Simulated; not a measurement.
# ThP (Fm-3m): convergence test of the plane-wave cutoff in Python

How high a cutoff does ThP (Fm-3m) need? Wanted for ThP (Fm-3m): a convergence test of the plane-wave cutoff.

All numbers are computed with the Python package of the program. Level of theory: DFT PBE, plane waves, PAW.

## (1) The system

The structure is cubic, space group Fm-3m (No. 225). Conventional cell: a = 5.824 Å, b = 5.824 Å, c = 5.824 Å, α = 90.00°, β = 90.00°, γ = 90.00°. Th (site symmetry m-3m) is surrounded by 6 P at 2.91 Å. P (site symmetry m-3m) has 6 Th at 2.91 Å as nearest neighbours.

POSCAR, read by the script:

```text
ThP
1.0
   0.00000000    2.91200000    2.91200000
   2.91200000    0.00000000    2.91200000
   2.91200000    2.91200000    0.00000000
Th P
1 1
Direct
   0.50000000    0.50000000    0.50000000
   0.00000000    0.00000000    0.00000000
```

## (2) The script

Contents of thp.py:

```python
"""Cutoff test for ThP."""

import warnings

import dft as az
from ase.io import read
from tabulate import tabulate

warnings.simplefilter("ignore", az.DeckWarning)

atoms = read("POSCAR", format="vasp")
crystal = az.Crystal.from_ase(atoms)

calc = (
    crystal.calculation()
    .functional("PBE")
    .kpoints(5, shift=0.5)
    .occupations("Methfessel-Paxton", width=0.15)
    .eigensolver("auto", mixed_precision=False)
    .scf(tolerance=1e-05)
    .forces()
    .stress()
)

rows = []
for value in [250, 325, 400, 475, 550, 625]:
    summary = calc.basis(value).run().report
    rows.append((value, summary["free_energy_ev"] / len(summary["lattice"]["sites"]), summary["n_iterations"], sum(summary["stress_gpa"][i][i] for i in range(3)) / 3, max(abs(f) for row in summary["forces_ev_ang"] for f in row), summary["n_pw"]))

print(tabulate(rows, headers=["cutoff (eV)", "F/atom (eV)", "iterations", "P (GPa)", "max force (eV/A)", "plane waves"], floatfmt=".4f", tablefmt="simple"))

# differences from the last row
for row in rows[:-1]:
    shift = 1000 * (row[1] - rows[-1][1])
    print(f"{row[0]}: {shift:+.2f} meV/atom" + ("  (within 5 meV)" if abs(shift) < 5 else ""))
```

## (3) The calls as engine input

The engine receives this input (first run):

```yaml
crystal:
  lattice:
    - [0.0, 2.912, 2.912]
    - [2.912, 0.0, 2.912]
    - [2.912, 2.912, 0.0]
  atoms:
    - { symbol: Th, position: [0.5, 0.5, 0.5] }
    - { symbol: P, position: [0.0, 0.0, 0.0] }
basis:
  ecutwfc: 250.0
kpoints:
  mp_grid:
    grid: [5, 5, 5]
    shift: [0.5, 0.5, 0.5]
hamiltonian:
  xc: pbe
scf:
  convergence:
    dr2_threshold: 1.0e-05
  occupations:
    method: methfessel_paxton
    width: 0.15
  eigensolver:
    kind: auto
    mixed_precision: false
output:
  forces: true
  stress: true
```

## (4) The run

On the command line:

```bash
$ python thp.py
```

What it wrote:

```text
  cutoff (eV)    F/atom (eV)    iterations    P (GPa)    max force (eV/A)    plane waves
-------------  -------------  ------------  ---------  ------------------  -------------
          250     -6995.9469             4     2.6010              0.0000            459
          325     -6996.2283             4     1.9840              0.0000            645
          400     -6996.2459             4     2.0016              0.0000            893
          475     -6996.2466             4     1.9982              0.0000           1211
          550     -6996.2470             4     1.9959              0.0000           1459
          625     -6996.2470             4     1.9958              0.0000           1807
250: +300.09 meV/atom
325: +18.78 meV/atom
400: +1.12 meV/atom  (within 5 meV)
475: +0.41 meV/atom  (within 5 meV)
550: +0.05 meV/atom  (within 5 meV)
```

Wall time 6.9 s (1 thread, shared host).

## (5) What changed from run to run

The engine's inputs for some of the other runs:

Run 3, against run 1:

```diff
@@ -10 +10 @@
-  ecutwfc: 250.0
+  ecutwfc: 400.0
```

Run 5, against run 1:

```diff
@@ -10 +10 @@
-  ecutwfc: 250.0
+  ecutwfc: 550.0
```

Run 6, against run 1:

```diff
@@ -10 +10 @@
-  ecutwfc: 250.0
+  ecutwfc: 625.0
```

Lines on the test bed's own set-up are left out of the output.

## (6) The engine's runs

The 6 runs, in the order started:

```
run  cutoff (eV)  energy from run 6 (meV/atom)  pressure (GPa)  SCF cycles  CPU time (s)
  1          250                        300.09            2.60           4          0.64
  2          325                         18.78            1.98           4          0.59
  3          400                          1.12            2.00           4          0.77
  4          475                          0.41            2.00           4          0.88
  5          550                          0.05            2.00           4           1.1
  6          625                          0.00            2.00           4           1.4
```

Energies are free energies F = E - TS of the smeared occupations. 

## (7) What came out

| quantity | value |
| --- | --- |
| runs compared | 6 |
| last run but one, from the last | +0.05 meV/atom |
| within 5 meV/atom of the last run from | 400 |

Runs 1, 2, 3: each has a cutoff under the recommended one, so what rests on them isn't a property of the system. From 400 eV on it stays within 5 meV an atom of the value at 625 eV; the first row (250 eV) is off by 300.1 meV and the last but one by 0.05 meV. The energy falls steadily, as expected when plane waves are added. The pressure moves from 2.60 to 2.00 GPa (the program's stress holds a Pulay correction, so it settles early). Caveats:
- The mesh is modest for a metal, so energies can be off by several to tens of meV an atom and pressures by half a GPa or more; differences at equal mesh fare better.
- The program warned that this SCF threshold is loose for forces or stresses.
- The mesh has less symmetry than the crystal, which the program warned of.
- Forces vanish by symmetry here and test nothing.
- Pressure is positive in compression.
- Spin-orbit coupling, which matters for elements this heavy, is left out.
- Shifts are counted from the last row, which is itself no proven limit.
